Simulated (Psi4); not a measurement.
**A workflow on HI (hydrogen iodide)**

We compute a structure relaxation (B3LYP-D3(BJ)/def2-TZVP), then vibrational wavenumbers of HI (hydrogen iodide). 

The results are computed with Psi4 1.11.

**The experiment to reproduce.**

NIST CCCBDB quotes, for the gas: dipole moment 0.45 D.

Huber and Herzberg, Constants of Diatomic Molecules quotes, for the gas: bond length 1.60916 Å; harmonic wavenumber 2309.01 cm⁻¹.

How close the calculation comes is told below.

### 1 Starting point

HI: 2 atoms, total charge 0, spin state singlet. As SMILES, `I`. The coordinates come from a PBE0-D4/def2-TZVP relaxation. The run starts from this shape.

Bond lengths: I1–H2 1.610 Å.

### 2 A geometry optimisation at B3LYP-D3(BJ)/def2-TZVP (density fitting, core potential) (run 1)

File job.py:

```python
import psi4

psi4.set_memory(1600000000)
psi4.set_num_threads(1)
psi4.core.set_output_file('hi.out', False)

molecule = psi4.geometry("""
0 1
I     -0.683900     0.245800    -0.346200
H      0.683900    -0.245800     0.346200
units angstrom
""")

options = {'basis': 'def2-TZVP', 'geom_maxiter': 60}
psi4.set_options(options)

E = psi4.optimize('b3lyp-d3bj')
print(f'total energy {E:.8f} hartree = {E * 27.211386:.5f} eV')
print(molecule.to_string(dtype='xyz', units='Angstrom'))
```

Command:

```console
python job.py
```

hi.out:

```text
gradient() will perform analytic gradient computation.

   => Loading Basis Set <=

    Name: DEF2-TZVP
    Role: ORBITAL
    Keyword: BASIS

    !!!  WARNING: ECP capability is in beta. Please check occupations closely.  !!!

   => B3LYP-D3(BJ): Empirical Dispersion <=

        s6 =       1.000000
        s8 =       1.988900
        a1 =       0.398100
        a2 =       4.421100

         ---------------------------------------------------------
                                   SCF
                              RKS Reference
                        1 Threads,   1525 MiB Core
         ---------------------------------------------------------

  ==> Geometry <==

    Molecular point group: c2v
    Full point group: C_inf_v

    Geometry (in Angstrom), charge = 0, multiplicity = 1:

       Center              X                  Y                   Z               Mass
    ------------   -----------------  -----------------  -----------------  -----------------
         I            0.000000000000     0.000000000000    -0.012684910965   126.904471900000
         H            0.000000000000    -0.000000000000     1.597273212714     1.007825032230

  Running in c2v symmetry.

  Rotational constants: A = ************  B =      6.50455  C =      6.50455 [cm^-1]
  Rotational constants: A = ************  B = 195001.64278  C = 195001.64278 [MHz]
  Nuclear repulsion =    8.217251164594737

  Charge       = 0
  Multiplicity = 1
  Electrons    = 26
  Nalpha       = 13
  Nbeta        = 13

  ==> Algorithm <==

  SCF Algorithm Type is DF.
  DIIS enabled.
  MOM disabled.
  Fractional occupation disabled.
  Guess Type is SAD.
  Energy threshold   = 1.00e-08
  Density threshold  = 1.00e-08
  Integral threshold = 1.00e-12

  ==> Primary Basis <==

  Basis Set: DEF2-TZVP
    Blend: DEF2-TZVP
    Number of shells: 20
    Number of basis functions: 56
    Number of Cartesian functions: 65
    Spherical Harmonics?: true
    Max angular momentum: 3

  Core potential: DEF2-TZVP
    Number of shells: 4
    Number of ECP primitives: 29
    Number of ECP core electrons: 28
    Max angular momentum: 3

  ==> DFT Potential <==

   => LibXC <=

    Version 7.1.2

   => Composite Functional: B3LYP-D3BJ2B <=

    B3LYP-d3bj2b Hyb-GGA Exchange-Correlation Functional

    Deriv               =              1
    GGA                 =           TRUE
    Meta                =          FALSE

    Exchange Hybrid     =           TRUE
    MP2 Hybrid          =          FALSE

   => Exchange Functionals <=

    0.0800   Slater exchange
    0.7200         Becke 88

   => Exact (HF) Exchange <=

    0.2000               HF

   => Correlation Functionals <=

    0.1900   Vosko, Wilk & Nusair (VWN5_RPA)
    0.8100   Lee, Yang & Parr

   => LibXC Density Thresholds  <==

    XC_HYB_GGA_XC_B3LYP:  1.00E-15

   => Molecular Quadrature <=

    Radial Scheme          =       TREUTLER
    Pruning Scheme         =           NONE
    Nuclear Scheme         =       TREUTLER

    Blocking Scheme        =         OCTREE
    BS radius alpha        =              1
    Pruning alpha          =              1
    Radial Points          =             75
    Spherical Points       =            302
    Total Points           =          42560
    Total Blocks           =            388
    Max Points             =            256
    Max Functions          =             56
    Weights Tolerance      =       1.00E-15

   => Loading Basis Set <=

    Name: (DEF2-TZVP AUX)
    Role: JKFIT
    Keyword: DF_BASIS_SCF

  ==> Integral Setup <==

  DFHelper Memory: AOs need 0.007 GiB; user supplied 1.055 GiB.
  SCF_SUBTYPE=INCORE selected. In-core MEM_DF algorithm will be used.
  Using in-core AOs.

  ==> MemDFJK: Density-Fitted J/K Matrices <==

    J tasked:                   Yes
    K tasked:                   Yes
    wK tasked:                   No
    Memory [MiB]:              1080
    Algorithm:                 Core
    Schwarz Cutoff:           1E-12
    Mask sparsity (%):       0.0000
    Fitting Condition:        1E-10

   => Auxiliary Basis Set <=

  Basis Set: (DEF2-TZVP AUX)
    Blend: DEF2-UNIVERSAL-JKFIT
    Number of shells: 52
    Number of basis functions: 236
    Number of Cartesian functions: 329
    Spherical Harmonics?: true
    Max angular momentum: 5

  Cached 100.0% of DFT collocation blocks in 0.062 [GiB].

  Minimum eigenvalue in the overlap matrix is 5.4329002001E-03.
  Reciprocal condition number of the overlap matrix is 1.3393349149E-03.
    Using symmetric orthogonalization.

  ==> Pre-Iterations <==

  SCF Guess: Superposition of Atomic Densities via on-the-fly atomic UHF (no occupation information).

   -------------------------
    Irrep   Nso     Nmo
   -------------------------
     A1        25      25
     A2         5       5
     B1        13      13
     B2        13      13
   -------------------------
    Total      56      56
   -------------------------

  ==> Iterations <==

                           Total Energy        Delta E     RMS |[F,P]|

   @DF-RKS iter SAD:  -295.95384377627619   -2.95954e+02   0.00000e+00
[... 1 line left out ...]
   @DF-RKS iter   2:  -298.18401425111773   -2.86827e-02   2.53925e-02 ADIIS/DIIS
[... 1 line left out ...]
   @DF-RKS iter   4:  -298.40520770295581   -5.87583e-04   1.64433e-03 ADIIS/DIIS
[... 1 line left out ...]
   @DF-RKS iter   6:  -298.40609439692463   -5.65642e-06   1.40307e-05 DIIS
[... 1 line left out ...]
   @DF-RKS iter   8:  -298.40609452707548   -4.39172e-10   6.04548e-08 DIIS
[... 1 line left out ...]
  Energy and wave function converged.
[... 32 lines left out ...]
  @DF-RKS Final Energy:  -298.40609452707849
[... 4 lines left out ...]
    One-Electron Energy =                -534.7468789017651716
[... 1 line left out ...]
    DFT Exchange-Correlation Energy =     -18.3636490284543150
[... 1 line left out ...]
    VV10 Nonlocal Energy =                  0.0000000000000000
[... 15 lines left out ...]
 Dipole X            :          0.0000000           -0.0000000           -0.0000000
[... 1 line left out ...]
 Dipole Z            :         -2.2372593            2.4191337            0.1818745
[... 110 lines left out ...]
	                                 ==> Convergence Check <==
[... 6 lines left out ...]
	   Step    Total Energy     Delta E     Max Force     RMS Force      Max Disp      RMS Disp   ~
[... 64 lines left out ...]
    !!!  WARNING: ECP capability is in beta. Please check occupations closely.  !!!
[... 44 lines left out ...]
   @DF-RKS iter   0:  -298.40365719224576   -2.98404e+02   3.61052e-04
[... 1 line left out ...]
   @DF-RKS iter   2:  -298.40609390038645    2.99448e-06   1.54876e-04 ADIIS/DIIS
[... 1 line left out ...]
   @DF-RKS iter   4:  -298.40610188039847   -3.63609e-08   2.49680e-06 DIIS
[... 1 line left out ...]
   @DF-RKS iter   6:  -298.40610188225810   -1.76215e-11   7.90063e-08 DIIS
[... 1 line left out ...]
  Energy and wave function converged.
[... 12 lines left out ...]
  @DF-RKS Final Energy:  -298.40610188226350
[... 4 lines left out ...]
    One-Electron Energy =                -534.6607387661068742
[... 1 line left out ...]
    DFT Exchange-Correlation Energy =     -18.3619561069322508
[... 1 line left out ...]
    VV10 Nonlocal Energy =                  0.0000000000000000
[... 15 lines left out ...]
 Dipole X            :          0.0000000            0.0000000            0.0000000
[... 1 line left out ...]
 Dipole Z            :         -2.2505753            2.4322927            0.1817174
[... 73 lines left out ...]
	                                 ==> Convergence Check <==
[... 6 lines left out ...]
	   Step    Total Energy     Delta E     Max Force     RMS Force      Max Disp      RMS Disp
[... 62 lines left out ...]
    Weights Tolerance      =       1.00E-15
[... 11 lines left out ...]
  Cached 100.0% of DFT collocation blocks in 0.062 [GiB].

  Minimum eigenvalue in the overlap matrix is 5.4373084623E-03.
  Reciprocal condition number of the overlap matrix is 1.3421726056E-03.
    Using symmetric orthogonalization.

  ==> Iterations <==

                           Total Energy        Delta E     RMS |[F,P]|

   @DF-RKS iter   0:  -298.40699292233950   -2.98407e+02   1.30398e-04
   @DF-RKS iter   1:  -298.40610491627001    8.88006e-04   3.88583e-05 DIIS
   @DF-RKS iter   2:  -298.40610452496259    3.91307e-07   5.60647e-05 DIIS
   @DF-RKS iter   3:  -298.40610556517885   -1.04022e-06   2.98140e-06 DIIS
   @DF-RKS iter   4:  -298.40610556997228   -4.79343e-09   8.98728e-07 DIIS
   @DF-RKS iter   5:  -298.40610557021051   -2.38231e-10   6.50990e-08 DIIS
   @DF-RKS iter   6:  -298.40610557021250   -1.98952e-12   2.84701e-08 DIIS
   @DF-RKS iter   7:  -298.40610557021341   -9.09495e-13   9.76481e-10 DIIS
  Energy and wave function converged.

  ==> Post-Iterations <==

   Electrons on quadrature grid:
      Ntotal   =   25.9999991875 ; deviation = -8.125e-07

    Orbital Energies [Eh]
    ---------------------

    Doubly Occupied:

       1A1    -6.857122     2A1    -4.881474     1B2    -4.869827
       1B1    -4.869827     3A1    -1.930156     2B1    -1.925496
       2B2    -1.925496     4A1    -1.915554     1A2    -1.915554
       5A1    -0.718246     6A1    -0.413832     3B1    -0.282386
       3B2    -0.282386

    Virtual:

       7A1    -0.041204     8A1     0.130336     4B2     0.164400
       4B1     0.164400     9A1     0.174379     5B1     0.190803
       5B2     0.190803     2A2     0.215418    10A1     0.215418
[... 10 lines of this table left out ...]
      13B2    34.458763    23A1    34.501330    24A1    42.592588
      25A1   117.762858

    Final Occupation by Irrep:
             A1    A2    B1    B2
    DOCC [     6,    1,    3,    3 ]
    NA   [     6,    1,    3,    3 ]
    NB   [     6,    1,    3,    3 ]

  @DF-RKS Final Energy:  -298.40610557021341

   => Energetics <=

    Nuclear Repulsion Energy =              8.1888497129028579
    One-Electron Energy =                -534.6918658271704317
    Two-Electron Energy =                 246.4603635323203434
    DFT Exchange-Correlation Energy =     -18.3625673754527341
    Empirical Dispersion Energy =          -0.0008856128134503
    VV10 Nonlocal Energy =                  0.0000000000000000
    Total Energy =                       -298.4061055702134126

Computation Completed

Properties will be evaluated at   0.000000,   0.000000,   0.000000 [a0]

Properties computed using the SCF density matrix

 Multipole Moments:

 ------------------------------------------------------------------------------------
     Multipole            Electronic (a.u.)      Nuclear  (a.u.)        Total (a.u.)
 ------------------------------------------------------------------------------------

 L = 1.  Multiply by 2.5417464519 to convert [e a0] to [Debye]
 Dipole X            :          0.0000000            0.0000000            0.0000000
 Dipole Y            :          0.0000000            0.0000000            0.0000000
 Dipole Z            :         -2.2457513            2.4275240            0.1817728
 Magnitude           :                                                    0.1817728

 ------------------------------------------------------------------------------------

	total time  =          2 seconds =       0.03 minutes

         ------------------------------------------------------------
                                   SCF GRAD
         ------------------------------------------------------------

  ==> Geometry <==

    Molecular point group: c2v
    Full point group: C_inf_v

    Geometry (in Angstrom), charge = 0, multiplicity = 1:

       Center              X                  Y                   Z               Mass
    ------------   -----------------  -----------------  -----------------  -----------------
         I           -0.000000000000     0.000000000000    -0.012728906141   126.904471900000
         H            0.000000000000     0.000000000000     1.602813047927     1.007825032230

  Nuclear repulsion =    8.188849712902858

   => Molecular Quadrature <=

    Radial Scheme          =       TREUTLER
    Pruning Scheme         =           NONE
    Nuclear Scheme         =       TREUTLER

    Blocking Scheme        =         OCTREE
    BS radius alpha        =              1
    Pruning alpha          =              1
    Radial Points          =             75
    Spherical Points       =            302
    Total Points           =          42560
    Total Blocks           =            389
    Max Points             =            255
    Max Functions          =             56
    Weights Tolerance      =       1.00E-15

  -Total Gradient:
     Atom            X                  Y                   Z
    ------   -----------------  -----------------  -----------------
       1       -0.000000000000     0.000000000000    -0.000014641153
       2        0.000000000000     0.000000000000     0.000016449721

	total time  =          1 seconds =       0.02 minutes

    			-----------------------------------------

    			 OPTKING 3.0: for geometry optimizations

    			        with contributions from

    			-----------------------------------------

	                            ===> Fragment 1 <==

	 Z (Atomic Numbers)          Masses                          Geom
	      53.000000            126.904472        -0.00000000  0.00000000 -0.02405415
	       1.000000             1.007825          0.00000000  0.00000000  3.02887769

	 - Coordinate -           - BOHR/RAD -       - ANG/DEG -
	 R(1,2)           =         3.052932           1.615542

	        --- Internal Coordinate Step in ANG or DEG, aJ/ANG or AJ/DEG ---
	-------------------------------------------------------------------------------
	           Coordinate      Previous         Force          Change          New
	           ----------      --------        ------          ------        ------
	               R(1,2)       1.61554       -0.00013       -0.00004       1.61550
	-------------------------------------------------------------------------------

	                                 ==> Convergence Check <==

	Measures of convergence in internal coordinates in au.

	Criteria marked as inactive (o), active & met (*), and active & unmet ( ).

	----------------------------------------------------------------------------------------------
	   Step    Total Energy     Delta E     Max Force     RMS Force      Max Disp      RMS Disp
	----------------------------------------------------------------------------------------------
	  Convergence Criteria     1.00e-06 *    3.00e-04 *             o    1.20e-03 *             o
	----------------------------------------------------------------------------------------------
	     3    -298.40610557   -3.69e-06      1.55e-05 *    1.55e-05 o    7.67e-05 *    7.67e-05 o  ~
	----------------------------------------------------------------------------------------------

Next Geometry in Ang
	Fragment 1 (Ang)

	    I  -0.0000000000   0.0000000000  -0.0127086094
	    H   0.0000000000   0.0000000000   1.6027927512

    Final optimized geometry and variables:
    Molecular point group: c2v
    Full point group: C_inf_v

    Geometry (in Angstrom), charge = 0, multiplicity = 1:

    I            0.000000000000     0.000000000000    -0.012728906141
    H            0.000000000000    -0.000000000000     1.602813047927

[set-up sections that repeat, and orbital energies of the middle runs, are left out above]
```

On the terminal:

```text
Some dependencies such as QCElemental have not yet finished migration to pydantic v2. If issues are encountered please downgrade pydantic or upgrade QCElemental as appropriate
Optimizer: Optimization complete!
total energy -298.40610557 hartree = -8120.04372 eV
2
0 1 HI
I                     0.000000000000     0.000000000000    -0.012728906141
H                     0.000000000000     0.000000000000     1.602813047927
```

It took 13 s on 1 thread of AMD EPYC 7R43 (Zen 3), shared host; peak memory 0.33 GiB.

The path in brief:

```csv
step,energy from the first frame kept (eV),largest force (eV/Å)
0,0.0000,0.1092
1,-0.0002,0.0621
2,-0.0003,0.0008
```

After the run. Bond lengths: I1–H2 1.616 Å.

### 3 The harmonic vibrations at B3LYP-D3(BJ)/def2-TZVP (density fitting, core potential) (run 2)

File hi.inp:

```
memory 1.6 GB

molecule {
  0 1
  I     -0.683937     0.245813    -0.346219
  H      0.688607    -0.247492     0.348583
  units angstrom
}

set basis def2-TZVP
set reference rks
set t 900.0
set rotational_symmetry_number 1

E, wfn = freq("b3lyp-d3bj2b", return_wfn=True)
```

Command:

```console
psi4 -i hi.inp -o hi.out -n 1
```

hi.out (excerpt; [...] marks lines left out):

```text
[...]
    !!!  WARNING: ECP capability is in beta. Please check occupations closely.  !!!
[...]
  Running in c2v symmetry.
[...]
  Nuclear repulsion =    8.188848349945882
[...]
  Multiplicity = 1
[...]
  Nalpha       = 13
  Nbeta        = 13
[...]
    Number of basis functions: 56
[...]
   @DF-RKS iter   1:  -298.15455798733325   -2.20213e+00   2.51606e-02 ADIIS/DIIS
[...]
  Running in cs symmetry.
[...]
   @DF-RKS iter   9:  -298.40610557047160   -3.35376e-12   4.19757e-09 DIIS
[...]
  @DF-RKS Final Energy:  -298.40610557047160
   => Energetics <=
    Nuclear Repulsion Energy =              8.1888373662667426
    One-Electron Energy =                -534.6918412635534423
    Two-Electron Energy =                 246.4603508359003854
    DFT Exchange-Correlation Energy =     -18.3625668963038642
    Empirical Dispersion Energy =          -0.0008856127814425
    VV10 Nonlocal Energy =                  0.0000000000000000
    Total Energy =                       -298.4061055704715955
[...]
 Multipole Moments:
 ------------------------------------------------------------------------------------
     Multipole            Electronic (a.u.)      Nuclear  (a.u.)        Total (a.u.)
 ------------------------------------------------------------------------------------
 L = 1.  Multiply by 2.5417464519 to convert [e a0] to [Debye]
 Dipole X            :          0.0000000            0.0000000            0.0000000
 Dipole Y            :         -0.0036782            0.0039760            0.0002977
 Dipole Z            :         -2.2457520            2.4275244            0.1817725
 Magnitude           :                                                    0.1817727
[...]
  -Total Gradient:
     Atom            X                  Y                   Z
    ------   -----------------  -----------------  -----------------
       1        0.000000000000    -0.000000025491    -0.000015561494
       2        0.000000000000     0.000000028453     0.000017370070
[...]
  ==> Harmonic Vibrational Analysis <==
[...]
  Freq [cm^-1]                2299.3667
[...]
  IR activ [km/mol]             0.0857
[...]
  Total E_0, Enthalpy at 0 [K]                                                         -298.40086723 [Eh]
[...]
  Total H, Enthalpy at  900.00 [K]                                                     -298.39061953 [Eh]
[...]
  Total G, Gibbs energy at  900.00 [K]                                                 -298.47273840 [Eh]
[...]
```

Run time: 18 s. Hardware: 1 thread of AMD EPYC 7R43 (Zen 3), shared host; peak memory 0.35 GiB.

### 4 Outcome

| quantity | value |
| --- | --- |
| run 1, B3LYP-D3(BJ)/def2-TZVP: total energy at the end | -298.40611 Eh |
| run 1, B3LYP-D3(BJ)/def2-TZVP: dipole moment | 0.46 D |
| run 1, B3LYP-D3(BJ)/def2-TZVP: HOMO energy | -7.68 eV |
| run 1, B3LYP-D3(BJ)/def2-TZVP: LUMO energy | -1.12 eV |
| run 1, B3LYP-D3(BJ)/def2-TZVP: HOMO–LUMO gap | 6.56 eV |
| run 1, B3LYP-D3(BJ)/def2-TZVP: bond length | 1.616 Å |
| run 1, B3LYP-D3(BJ)/def2-TZVP: dispersion energy | -2.33 kJ/mol |
| run 2, B3LYP-D3(BJ)/def2-TZVP: harmonic wavenumber | 2299 cm⁻¹ |
| run 2, B3LYP-D3(BJ)/def2-TZVP: zero-point energy | 13.8 kJ/mol |
| run 2, B3LYP-D3(BJ)/def2-TZVP: ideal-gas entropy at 900 K (symmetry number 1 as used) | 57.3 cal/(mol K) |

In words: The optimisation (run 1, B3LYP-D3(BJ)/def2-TZVP) took 3 steps and changed the energy by -0.000 eV. The one mode (run 2, B3LYP-D3(BJ)/def2-TZVP) is real, so the shape is a minimum at this level. Experiment gives 0.45 D for the dipole moment (NIST CCCBDB), so the computed value is 0.01 D (2.7 %) too high. Experiment gives 2309 cm⁻¹ for the harmonic wavenumber (Huber and Herzberg, Constants of Diatomic Molecules), so the computed value is 10 cm⁻¹ (0.4 %) too low.
